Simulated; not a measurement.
# Al: what a guessed cell relaxes into

Aim: relax a trial structure of Al and see where it ends.

Program: an electronic-structure code. Level of theory: DFT PBE, scalar-relativistic, plane waves, PAW. These are calculated values, not measurements.

### 1 Starting point

It takes space group Pnc2 (No. 30, orthorhombic). Conventional cell: a = 9.880 Å, b = 2.721 Å, c = 4.956 Å, α = 90.00°, β = 90.00°, γ = 90.00°. Around Al (site symmetry 2) lie 12 Al at 2.72 to 3.07 Å. Around Al (site symmetry 2) lie 12 Al at 2.72 to 2.99 Å. Al (site symmetry 1) is surrounded by 12 Al at 2.72 to 3.07 Å.

Coordinates:

```
CELL_PARAMETERS angstrom
9.88019 0.00000 0.00000
0.00000 2.72150 0.00000
0.00000 0.00000 4.95555
ATOMIC_POSITIONS crystal
Al 0.00000 0.50000 0.83890
Al 0.50000 0.50000 0.85179
Al 0.00000 0.00000 0.33890
Al 0.50000 0.00000 0.35179
Al 0.74397 0.54445 0.15466
Al 0.25603 0.45555 0.15466
Al 0.74397 0.95555 0.65466
Al 0.25603 0.04445 0.65466
```

The guess is a distorted database cell: Al type (P6_3/mmc) distorted into a subgroup (Pnc2, No. 30).

### 2 Probe: one point on a coarse mesh

input.yaml reads:

```yaml
crystal:
  lattice:
    - [9.8801893, 0.0, 0.0]
    - [0.0, 2.72149591, 0.0]
    - [0.0, 0.0, 4.95555005]
  atoms:
    - { symbol: Al, position: [0.0, 0.5, 0.83889995] }
    - { symbol: Al, position: [0.5, 0.5, 0.85178561] }
    - { symbol: Al, position: [0.0, 0.0, 0.33889995] }
    - { symbol: Al, position: [0.5, 0.0, 0.35178561] }
    - { symbol: Al, position: [0.74396752, 0.54445182, 0.15465722] }
    - { symbol: Al, position: [0.25603248, 0.45554818, 0.15465722] }
    - { symbol: Al, position: [0.74396752, 0.95554818, 0.65465722] }
    - { symbol: Al, position: [0.25603248, 0.04445182, 0.65465722] }
basis:
  ecutwfc: 420
kpoints:
  mp_grid: { grid: [2, 6, 4] }
hamiltonian:
  xc: pbe
scf:
  occupations: { method: gaussian, width: 0.1 }
  lower_state_search: "off"
output:
  forces: true
  stress: true
  eigenvalues: true
```

Command:

```console
$ dft run input.yaml --threads 1 --pin off --max-ram 2560MiB --backend cpu --events-out ev --progress --plain --runs-dir out
```

What it wrote (excerpt; [...] marks lines left out):

```text
Warning: RAYON_NUM_THREADS=1 ignored (pool sized by the plan → 1); use --threads N
[...]
Pseudopotentials: kind: paw
Pseudopotential: Al, paw, valence charge 3, recommended cutoff 420 eV (normal), Al.paw
Functional definition: PBE
[...]
Crystal: 8 atoms, lattice volume = 133.249 Å³
Basis set: ecut = 420 eV, 2617 PW (Γ), exchange–correlation on 144×40×72 points (8 copies of the dense FFT grid, shifted against one another)
Bands: 20, of which v1, the nominal top of the filled ones, is band 12 counted from 1 (11 counted from 0)
Symmetry: 4 space group operations
Space group: Pnc2 (ITA 30), of the structure as read, at distance tolerance 5.1e-5 Å
k-points: 24 of 48 (time reversal used)
[...]
  atom   3  Al     0.00000000     0.00000000    -0.04968173
  atom   4  Al     0.00000000     0.00000000    -0.09536981
  atom   5  Al     0.15613464    -0.27923003     0.07252459
  atom   6  Al    -0.15613464     0.27923003     0.07252459
  atom   7  Al     0.15613464     0.27923003     0.07252459
  atom   8  Al    -0.15613464    -0.27923003     0.07252459
[...]
--- Stress (GPa, compression-positive) ---
       -1.766546       0.000000       0.000000
        0.000000       5.282238       0.000000
        0.000000       0.000000       1.220739
  P = ⅓ Tr σ = 1.5788 GPa (15.788 kbar)
--- Band table (eV; the first three rows and the last of 24) ---
  k-point 0: bands = ["-3.2425", "-1.7202", "-1.7166", "2.5111", "2.5735", "2.7184", "2.9203", "3.8157", "3.8344", "4.4662", "4.4687", "8.1180", "8.2527", "8.5496", "8.9071", "9.8292", "9.8407", "15.0515", "15.0541", "15.0940"]
[...]
```

Run time: 8.6 s. Hardware: 1 thread of Intel Xeon at 2.50GHz (Skylake/Cascade Lake), shared host; peak memory 0.35 GiB.

From the probe: pressure 1.6 GPa, largest force 0.33 eV/Å, gap on this mesh none (metal). The relaxation goes to the converged mesh at once.

(Part 1 of 3 ends here.)
